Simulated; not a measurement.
**H₈O₂Si₂Sn: one molecule under many settings**

How do the results and run time of H₈O₂Si₂Sn respond when the settings are drawn wide?

Method: the settings change from run to run; program: unnamed code, Gaussian basis.

**1. The molecule**

The geometry comes from an earlier relaxation with PBE0-D4 in a triple-zeta def2 set; it is a stationary point, not always the lowest conformer. Sn takes a core potential in def2 sets; no spin-orbit term is included.

SMILES `[SiH3][O][SnH2][O][SiH3]`, 13 atoms, charge 0, spin multiplicity 1.

Atoms are counted from 1 here; the program's logs count them from 0.

Bond lengths: Si1–O2 1.634 Å, Si1–H6 1.486 Å, Si1–H7 1.492 Å, Si1–H8 1.488 Å, O2–Sn3 1.949 Å, Sn3–O4 1.949 Å, Sn3–H9 1.695 Å, Sn3–H10 1.695 Å, O4–Si5 1.634 Å, Si5–H11 1.492 Å, Si5–H12 1.486 Å, Si5–H13 1.488 Å. Angles: O2–Si1–H6 108.8°, O2–Si1–H7 110.9°, O2–Si1–H8 110.9°, H6–Si1–H7 108.8°, H6–Si1–H8 109.0°, H7–Si1–H8 108.2°, Si1–O2–Sn3 136.0°, O2–Sn3–O4 105.1°, O2–Sn3–H9 109.5°, O2–Sn3–H10 105.7°, O4–Sn3–H9 105.7°, O4–Sn3–H10 109.5°, H9–Sn3–H10 120.4°, Sn3–O4–Si5 136.0°, O4–Si5–H11 110.9°, O4–Si5–H12 108.8°, O4–Si5–H13 110.9°, H11–Si5–H12 108.8° and more.

As a file:

```xyz
13

Si   -1.2488    1.1991    1.5812
O    -0.0698    1.5626    0.5101
Sn    0.3504    1.0783   -1.3307
O     0.2977   -0.8699   -1.3673
Si    0.9691   -2.0805   -0.4995
H    -1.4090    2.3377    2.5226
H    -2.5472    0.9630    0.8854
H    -0.9059   -0.0248    2.3545
H    -0.9029    1.5899   -2.3515
H     1.9399    1.6073   -1.5922
H     2.3179   -1.6904    0.0049
H     1.1102   -3.2748   -1.3723
H     0.1187   -2.4318    0.6696
```

**2. rPW86-PBE/STO-3G**

This run has D3(BJ) with three-body dispersion.

The input, in.yaml:

```yaml
crystal:
  periodic: [false, false, false]
  atoms:
    - {symbol: Si, position_ang: [-1.248778, 1.199088, 1.581247]}
    - {symbol: O, position_ang: [-0.069850, 1.562562, 0.510129]}
    - {symbol: Sn, position_ang: [0.350409, 1.078330, -1.330683]}
    - {symbol: O, position_ang: [0.297667, -0.869893, -1.367265]}
    - {symbol: Si, position_ang: [0.969112, -2.080472, -0.499550]}
    - {symbol: H, position_ang: [-1.408973, 2.337670, 2.522580]}
    - {symbol: H, position_ang: [-2.547160, 0.962953, 0.885385]}
    - {symbol: H, position_ang: [-0.905868, -0.024844, 2.354464]}
    - {symbol: H, position_ang: [-0.902928, 1.589854, -2.351501]}
    - {symbol: H, position_ang: [1.939894, 1.607255, -1.592153]}
    - {symbol: H, position_ang: [2.317879, -1.690415, 0.004907]}
    - {symbol: H, position_ang: [1.110198, -3.274843, -1.372314]}
    - {symbol: H, position_ang: [0.118697, -2.431844, 0.669554]}
basis:
  gaussian: {orbitals: STO-3G}
hamiltonian: {xc: {name: rPW86-PBE}, dispersion: d3bjatm}
output: {forces: true}
```

Started as:

```console
dft run in.yaml --threads 4 --pin off --events-out ev --progress --plain --max-ram 11315MiB
```

Log:

```text
Functional definition: rPW86-PBE
  name "rPW86-PBE"
  cite "Murray, Lee & Langreth, J. Chem. Theory Comput. 5, 2754 (2009) doi:10.1021/ct900365q"
  cite "Perdew, Burke & Ernzerhof, Phys. Rev. Lett. 77, 3865 (1996) doi:10.1103/PhysRevLett.77.3865"
  parent pbe
  exchange = rpw86_x
  correlation = pbe_c
817 factors; integrals over basis functions are off by at most 3.6e-5 eV
mean field evaluation 1: about -182113.5218 eV, gradient 4.0e1 eV
mean field evaluation 2: about -182103.2569 eV, gradient 7.5e1 eV
mean field evaluation 4: about -182119.0241 eV, gradient 2.5e0 eV
mean field evaluation 8: about -182118.9258 eV, gradient 9.7e-2 eV
mean field -182118.92583802 eV, -6692.7470799058 hartree, gradient 4.3e-5 eV, S^2 0.000000; 0 other end points of the search recorded, 0 dependent functions left out
the calculation of the forces begins
reference -182118.92593826 eV, -6692.7470835893 hartree; 51, 51 occupied and 12, 12 virtual orbitals, 817 factors
Total energy: -182119.23884915 eV, -6692.7585828525 hartree
Atom 0 at    -1.248778     1.199088     1.581247 Å, force    -1.456451    -0.545468     0.576546 eV/Å
Atom 1 at    -0.069850     1.562562     0.510129 Å, force     1.798898     0.545866    -1.466186 eV/Å
Atom 2 at     0.350409     1.078330    -1.330683 Å, force    -0.192960    -0.598957     0.737443 eV/Å
Atom 3 at     0.297667    -0.869893    -1.367265 Å, force    -1.077807     1.691370    -1.289402 eV/Å
Atom 4 at     0.969112    -2.080472    -0.499550 Å, force     1.032581    -0.771004     1.044505 eV/Å
Atom 5 at    -1.408973     2.337670     2.522580 Å, force     0.070094    -0.426046    -0.295857 eV/Å
Atom 6 at    -2.547160     0.962953     0.885385 Å, force     0.282503     0.035636     0.444923 eV/Å
Atom 7 at    -0.905868    -0.024844     2.354464 Å, force    -0.177003     0.381151    -0.158607 eV/Å
Atom 8 at    -0.902928     1.589854    -2.351501 Å, force     0.717962    -0.280958     0.351029 eV/Å
Atom 9 at     1.939894     1.607255    -1.592153 Å, force    -0.836629    -0.086034     0.101531 eV/Å
Atom 10 at     2.317879    -1.690415     0.004907 Å, force    -0.386475    -0.356903    -0.048470 eV/Å
Atom 11 at     1.110198    -3.274843    -1.372314 Å, force    -0.079318     0.396447     0.332466 eV/Å
Atom 12 at     0.118697    -2.431844     0.669554 Å, force     0.304604     0.014901    -0.329919 eV/Å
Dipole moment:     0.059203     0.183224    -0.225819 e Å
```

Run time: 2.2 s. Hardware: 4 threads of Arm Neoverse V2, shared host.

Largest force 2.384 eV/Å, dipole 1.43 D.

**3. LC-wPBE/ANO-RCC-VTZP**

Set apart from the defaults: multiplicity 3.

Changes to in.yaml since step 2:

```diff
@@ -17,4 +17,5 @@
 basis:
-  gaussian: {orbitals: STO-3G}
-hamiltonian: {xc: {name: rPW86-PBE}, dispersion: d3bjatm}
+  gaussian: {orbitals: ANO-RCC-VTZP}
+magnetization: {spin_polarized: true, initial_magnetization: 2}
+hamiltonian: {xc: {name: LC-wPBE}}
 output: {forces: true}
```

Same command.

Log:

```text
Functional definition: LC-wPBE
  name "LC-wPBE"
  cite "Vydrov & Scuseria, J. Chem. Phys. 125, 234109 (2006) doi:10.1063/1.2409292"
  cite "Heyd & Scuseria, J. Chem. Phys. 120, 7274 (2004) doi:10.1063/1.1668634"
  cite "Ernzerhof & Perdew, J. Chem. Phys. 109, 3313 (1998) doi:10.1063/1.476928"
  cite "Perdew, Burke & Ernzerhof, Phys. Rev. Lett. 77, 3865 (1996) doi:10.1103/PhysRevLett.77.3865"
  parent pbe
  parameter omega = 0.4/bohr
  exchange = pbe_x_sr(omega) + exact_x_lr(omega)
  correlation = pbe_c
2228 factors; their error is unknown
751 factors; integrals over basis functions are off by at most 2.8e-5 eV
mean field evaluation 1: about -188054.0895 eV, gradient 5.7e1 eV
mean field evaluation 2: about -188036.7366 eV, gradient 9.1e1 eV
mean field evaluation 4: about -188065.9434 eV, gradient 2.7e0 eV
mean field evaluation 8: about -188066.0372 eV, gradient 4.0e-1 eV
mean field evaluation 16: about -188066.2404 eV, gradient 6.4e-2 eV
mean field evaluation 32: about -188066.0280 eV, gradient 1.4e0 eV
mean field -188066.18285378 eV, -6911.3047440394 hartree, gradient 7.8e-6 eV, S^2 2.011890; 6 other end points of the search recorded, 0 dependent functions left out
the calculation of the forces begins
reference -188066.18285380 eV, -6911.3047440399 hartree; 52, 50 occupied and 256, 258 virtual orbitals, 2228 factors
Total energy: -188066.18285380 eV, -6911.3047440399 hartree
Relativity: scalar
Atom 0 at    -1.248778     1.199088     1.581247 Å, force    -0.276478    -0.035913     0.641407 eV/Å
Atom 1 at    -0.069850     1.562562     0.510129 Å, force    -0.153591     0.016501     0.283150 eV/Å
Atom 2 at     0.350409     1.078330    -1.330683 Å, force    -0.501600    -1.552680     1.914559 eV/Å
Atom 3 at     0.297667    -0.869893    -1.367265 Å, force     0.059568    -0.306991     0.075724 eV/Å
Atom 4 at     0.969112    -2.080472    -0.499550 Å, force     0.051158    -0.661878     0.218509 eV/Å
Atom 5 at    -1.408973     2.337670     2.522580 Å, force    -0.022068    -0.087403    -0.053712 eV/Å
Atom 6 at    -2.547160     0.962953     0.885385 Å, force     0.138314     0.020863    -0.011075 eV/Å
Atom 7 at    -0.905868    -0.024844     2.354464 Å, force    -0.026629     0.070749    -0.052995 eV/Å
Atom 8 at    -0.902928     1.589854    -2.351501 Å, force    -3.334131     1.222996    -2.442387 eV/Å
Atom 9 at     1.939894     1.607255    -1.592153 Å, force     4.111287     1.182078    -0.523530 eV/Å
Atom 10 at     2.317879    -1.690415     0.004907 Å, force    -0.118958     0.039480    -0.063127 eV/Å
Atom 11 at     1.110198    -3.274843    -1.372314 Å, force     0.015102     0.065779     0.080365 eV/Å
Atom 12 at     0.118697    -2.431844     0.669554 Å, force     0.058028     0.026418    -0.066886 eV/Å
Dipole moment:     0.046869     0.145034    -0.178743 e Å
```

Run time: 76 s. Hardware: 4 threads of Arm Neoverse V2, shared host; peak memory 3.1 GiB.

Largest force 4.310 eV/Å, dipole 1.13 D, ⟨S²⟩ 2.012.

**4. PBE/def2-TZVPP**

Changes to in.yaml since step 3:

```diff
@@ -17,5 +17,4 @@
 basis:
-  gaussian: {orbitals: ANO-RCC-VTZP}
-magnetization: {spin_polarized: true, initial_magnetization: 2}
-hamiltonian: {xc: {name: LC-wPBE}}
+  gaussian: {orbitals: def2-TZVPP}
+hamiltonian: {xc: {name: PBE}}
 output: {forces: true}
```

The command is unchanged.

Log:

```text
Functional definition: PBE
  name "PBE"
  cite "Perdew, Burke & Ernzerhof, Phys. Rev. Lett. 77, 3865 (1996) doi:10.1103/PhysRevLett.77.3865"
  parent pbe
  parameter kappa = 0.804
  parameter beta = 0.06672455060314922
  exchange = pbe_x(kappa = kappa, mu = beta*pi^2/3)
  correlation = pbe_c(beta = beta)
1738 factors; their error is unknown
mean field evaluation 1: about -25788.1139 eV, gradient 9.4e1 eV
mean field evaluation 2: about -25646.9194 eV, gradient 2.5e2 eV
mean field evaluation 4: about -25802.4862 eV, gradient 1.3e1 eV
mean field evaluation 8: about -25802.8504 eV, gradient 2.4e-1 eV
mean field evaluation 16: about -25802.8125 eV, gradient 2.8e-4 eV
mean field -25802.81251438 eV, -948.2358701290 hartree, gradient 2.2e-5 eV, S^2 0.000000; 0 other end points of the search recorded, 0 dependent functions left out
the calculation of the forces begins
reference -25802.81257345 eV, -948.2358722997 hartree; 37, 37 occupied and 271, 271 virtual orbitals, 1738 factors
Total energy: -25802.81257345 eV, -948.2358722997 hartree
Atom 0 at    -1.248778     1.199088     1.581247 Å, force    -0.300143    -0.090004     0.231481 eV/Å
Atom 1 at    -0.069850     1.562562     0.510129 Å, force     0.315808     0.308814     0.176443 eV/Å
Atom 2 at     0.350409     1.078330    -1.330683 Å, force     0.093341     0.288775    -0.355944 eV/Å
Atom 3 at     0.297667    -0.869893    -1.367265 Å, force    -0.268584    -0.161339    -0.357810 eV/Å
Atom 4 at     0.969112    -2.080472    -0.499550 Å, force     0.184142    -0.270108     0.211971 eV/Å
Atom 5 at    -1.408973     2.337670     2.522580 Å, force    -0.014959     0.124897     0.103955 eV/Å
Atom 6 at    -2.547160     0.962953     0.885385 Å, force    -0.155619    -0.027661    -0.051024 eV/Å
Atom 7 at    -0.905868    -0.024844     2.354464 Å, force     0.025506    -0.131850     0.097319 eV/Å
Atom 8 at    -0.902928     1.589854    -2.351501 Å, force    -0.162606     0.053374    -0.134570 eV/Å
Atom 9 at     1.939894     1.607255    -1.592153 Å, force     0.203660     0.073758    -0.022049 eV/Å
Atom 10 at     2.317879    -1.690415     0.004907 Å, force     0.151925     0.016203     0.065038 eV/Å
Atom 11 at     1.110198    -3.274843    -1.372314 Å, force     0.012809    -0.131022    -0.096373 eV/Å
Atom 12 at     0.118697    -2.431844     0.669554 Å, force    -0.085279    -0.053838     0.131561 eV/Å
Dipole moment:     0.087400     0.270494    -0.333392 e Å
```

Wall time 3.2 s (4 threads of Arm Neoverse V2, shared host); peak memory 0.5 GiB.

Largest force 0.476 eV/Å, dipole 2.10 D.

**5. B3LYP5/def2-SVPD**

This run has high accuracy.

Changes to in.yaml since step 4:

```diff
@@ -17,4 +17,4 @@
 basis:
-  gaussian: {orbitals: def2-TZVPP}
-hamiltonian: {xc: {name: PBE}}
-output: {forces: true}
+  gaussian: {orbitals: def2-SVPD}
+hamiltonian: {xc: {name: B3LYP5}}
+accuracy: high
```

Launched as before.

Log:

```text
Functional definition: B3LYP5
  name "B3LYP5"
  cite "Stephens, Devlin, Chabalowski & Frisch, J. Phys. Chem. 98, 11623 (1994) doi:10.1021/j100096a001"
  cite "Becke, Phys. Rev. A 38, 3098 (1988) doi:10.1103/PhysRevA.38.3098"
  cite "Lee, Yang & Parr, Phys. Rev. B 37, 785 (1988) doi:10.1103/PhysRevB.37.785"
  cite "Vosko, Wilk & Nusair, Can. J. Phys. 58, 1200 (1980) doi:10.1139/p80-159"
  parameter a0 = 0.2
  parameter ax = 0.72
  parameter ac = 0.81
  exchange = (1 - a0 - ax)*slater_x + ax*b88_x + a0*exact_x
  correlation = (1 - ac)*vwn5_c + ac*lyp_c
3954 factors; integrals over basis functions are off by at most 3.5e-9 eV
mean field evaluation 1: about -25788.8322 eV, gradient 8.2e1 eV
mean field evaluation 2: about -25735.3879 eV, gradient 1.8e2 eV
mean field evaluation 4: about -25800.6694 eV, gradient 4.0e0 eV
mean field evaluation 8: about -25800.8148 eV, gradient 2.1e-1 eV
mean field evaluation 16: about -25800.8150 eV, gradient 3.0e-5 eV
mean field -25800.81495264 eV, -948.1624610890 hartree, gradient 3.1e-8 eV, S^2 0.000000; 0 other end points of the search recorded, 0 dependent functions left out
reference -25800.81501015 eV, -948.1624632023 hartree; 37, 37 occupied and 153, 153 virtual orbitals, 3954 factors
Total energy: -25800.81501015 eV, -948.1624632023 hartree
```

Wall time 11 s (4 threads of Arm Neoverse V2, shared host); peak memory 1.3 GiB.

**6. SVWN5/def2-SVP**

Changes to in.yaml since step 5:

```diff
@@ -17,4 +17,4 @@
 basis:
-  gaussian: {orbitals: def2-SVPD}
-hamiltonian: {xc: {name: B3LYP5}}
-accuracy: high
+  gaussian: {orbitals: def2-SVP}
+hamiltonian: {xc: {name: SVWN5}}
+output: {forces: true}
```

Launched as before.

Log:

```text
Functional definition: SVWN5
  name "SVWN5"
  cite "Dirac, Proc. Camb. Phil. Soc. 26, 376 (1930) doi:10.1017/S0305004100016108"
  cite "Slater, Phys. Rev. 81, 385 (1951) doi:10.1103/PhysRev.81.385"
  cite "Vosko, Wilk & Nusair, Can. J. Phys. 58, 1200 (1980) doi:10.1139/p80-159"
  exchange = slater_x
  correlation = vwn5_c
1433 factors; their error is unknown
mean field evaluation 1: about -25689.5082 eV, gradient 8.0e1 eV
mean field evaluation 2: about -25585.0177 eV, gradient 2.2e2 eV
mean field evaluation 4: about -25701.2756 eV, gradient 8.7e0 eV
mean field evaluation 8: about -25701.5206 eV, gradient 1.7e-1 eV
mean field evaluation 16: about -25701.4458 eV, gradient 1.6e-4 eV
mean field -25701.44583656 eV, -944.5107134280 hartree, gradient 2.4e-5 eV, S^2 0.000000; 0 other end points of the search recorded, 0 dependent functions left out
the calculation of the forces begins
reference -25701.44588523 eV, -944.5107152164 hartree; 37, 37 occupied and 93, 93 virtual orbitals, 1433 factors
Total energy: -25701.44588523 eV, -944.5107152164 hartree
Atom 0 at    -1.248778     1.199088     1.581247 Å, force    -0.278950    -0.111110     0.203406 eV/Å
Atom 1 at    -0.069850     1.562562     0.510129 Å, force     0.514541     0.329015    -0.055344 eV/Å
Atom 2 at     0.350409     1.078330    -1.330683 Å, force     0.088389     0.273507    -0.337102 eV/Å
Atom 3 at     0.297667    -0.869893    -1.367265 Å, force    -0.376327     0.100630    -0.473580 eV/Å
Atom 4 at     0.969112    -2.080472    -0.499550 Å, force     0.167932    -0.233540     0.220928 eV/Å
Atom 5 at    -1.408973     2.337670     2.522580 Å, force    -0.044633     0.261239     0.232083 eV/Å
Atom 6 at    -2.547160     0.962953     0.885385 Å, force    -0.337736    -0.057053    -0.144126 eV/Å
Atom 7 at    -0.905868    -0.024844     2.354464 Å, force     0.071174    -0.316546     0.208563 eV/Å
Atom 8 at    -0.902928     1.589854    -2.351501 Å, force    -0.172676     0.030430    -0.108239 eV/Å
Atom 9 at     1.939894     1.607255    -1.592153 Å, force     0.199302     0.051968     0.006724 eV/Å
Atom 10 at     2.317879    -1.690415     0.004907 Å, force     0.340658     0.065809     0.133000 eV/Å
Atom 11 at     1.110198    -3.274843    -1.372314 Å, force     0.034699    -0.291107    -0.195269 eV/Å
Atom 12 at     0.118697    -2.431844     0.669554 Å, force    -0.206372    -0.103243     0.308957 eV/Å
Dipole moment:     0.083486     0.258307    -0.318404 e Å
```

Run time: 0.9 s. Hardware: 4 threads of Arm Neoverse V2, shared host.

Largest force 0.613 eV/Å, dipole 2.01 D.

**7. wB97M-V/ANO-RCC-VTZP**


Changes to in.yaml since step 6:

```diff
@@ -17,4 +17,5 @@
 basis:
-  gaussian: {orbitals: def2-SVP}
-hamiltonian: {xc: {name: SVWN5}}
+  gaussian: {orbitals: ANO-RCC-VTZP}
+hamiltonian: {xc: {name: wB97M-V}, pseudopotentials: {relativity: scalar}}
+scf: {lower_state_search: off}
 output: {forces: true}
```

Launched as before.

Log:

```text
Functional definition: wB97M-V
  name "wB97M-V"
  cite "Mardirossian & Head-Gordon, J. Chem. Phys. 144, 214110 (2016) doi:10.1063/1.4952647"
  cite "Becke, J. Chem. Phys. 107, 8554 (1997) doi:10.1063/1.475007"
  cite "Vydrov & Van Voorhis, J. Chem. Phys. 133, 244103 (2010) doi:10.1063/1.3521275"
  # Of w^i u^j: cxij and so on, Table III.
  parameter omega = 0.3/bohr
  parameter cx = 0.15
  parameter cx01 = 1.007
  parameter cx10 = 0.259
  parameter css00 = 0.443
  parameter css04 = -1.437
  parameter css10 = -4.535
  parameter css20 = -3.390
  parameter css43 = 4.278
  parameter cos00 = 1.000
  parameter cos10 = 1.358
  parameter cos20 = 2.924
  parameter cos21 = -8.812
  parameter cos60 = -1.390
  parameter cos61 = 9.142
  parameter b = 6.0
  parameter c = 0.01
  gx(w, u) = 1 - cx + cx01*u + cx10*w
  gss(w, u) = css00 + css04*u^4 + css10*w + css20*w^2 + css43*w^4*u^3
  gos(w, u) = cos00 + cos10*w + (cos20 + cos21*u)*w^2 + (cos60 + cos61*u)*w^6
  exchange = spin_sum(e_x_unif_sr(omega)*gx(b97_w, b97_u_x)) + cx*exact_x_sr(omega) + exact_x_lr(omega)
  correlation = spin_sum(e_c_pw_mod_same_spin*gss(b97_w, b97_u_same))
      + integral(e_c_pw_mod_opposite_spin*gos(b97_w_opposite, b97_u_opposite)) + vv10(b, c)
these checks for a lower state are left out or cut short: stability, starts, cluster_reference, orbital_swaps, neighbouring_geometries, increment
2326 factors; their error is unknown
584 factors; integrals over basis functions are off by at most 6.2e-6 eV
mean field evaluation 1: about -188068.1225 eV, gradient 7.3e1 eV
mean field evaluation 2: about -188060.9335 eV, gradient 9.9e1 eV
mean field evaluation 4: about -188076.9701 eV, gradient 1.4e0 eV
mean field evaluation 8: about -188077.1606 eV, gradient 2.2e-1 eV
mean field evaluation 16: about -188077.1607 eV, gradient 2.5e-3 eV
mean field -188077.16069358 eV, -6911.7081722109 hartree, gradient 8.0e-6 eV, S^2 0.000000; 0 other end points of the search recorded, 0 dependent functions left out
the calculation of the forces begins
reference -188077.16079344 eV, -6911.7081758808 hartree; 51, 51 occupied and 257, 257 virtual orbitals, 2326 factors
Total energy: -188077.16079344 eV, -6911.7081758808 hartree
Relativity: scalar
Atom 0 at    -1.248778     1.199088     1.581247 Å, force    -0.293423    -0.055610     0.331872 eV/Å
Atom 1 at    -0.069850     1.562562     0.510129 Å, force     0.133654     0.031834    -0.091801 eV/Å
Atom 2 at     0.350409     1.078330    -1.330683 Å, force     0.046922     0.145251    -0.179038 eV/Å
Atom 3 at     0.297667    -0.869893    -1.367265 Å, force    -0.087432     0.111616    -0.084843 eV/Å
Atom 4 at     0.969112    -2.080472    -0.499550 Å, force     0.155929    -0.370958     0.193479 eV/Å
Atom 5 at    -1.408973     2.337670     2.522580 Å, force     0.017976    -0.134638    -0.113038 eV/Å
Atom 6 at    -2.547160     0.962953     0.885385 Å, force     0.144136     0.022395     0.053794 eV/Å
Atom 7 at    -0.905868    -0.024844     2.354464 Å, force    -0.032588     0.133365    -0.095506 eV/Å
Atom 8 at    -0.902928     1.589854    -2.351501 Å, force     0.064001    -0.023827     0.056631 eV/Å
Atom 9 at     1.939894     1.607255    -1.592153 Å, force    -0.081972    -0.031757     0.011920 eV/Å
Atom 10 at     2.317879    -1.690415     0.004907 Å, force    -0.143620    -0.020334    -0.056069 eV/Å
Atom 11 at     1.110198    -3.274843    -1.372314 Å, force    -0.015326     0.142623     0.103272 eV/Å
Atom 12 at     0.118697    -2.431844     0.669554 Å, force     0.091744     0.050042    -0.130674 eV/Å
Dipole moment:     0.090686     0.280627    -0.345887 e Å
Checks for a lower state left out: stability, starts, cluster_reference, orbital_swaps, neighbouring_geometries, increment
```

Run time: 38 s. Hardware: 4 threads of Arm Neoverse V2, shared host; peak memory 2.3 GiB.

Largest force 0.446 eV/Å, dipole 2.18 D.

(Part 1 of 2 ends here.)
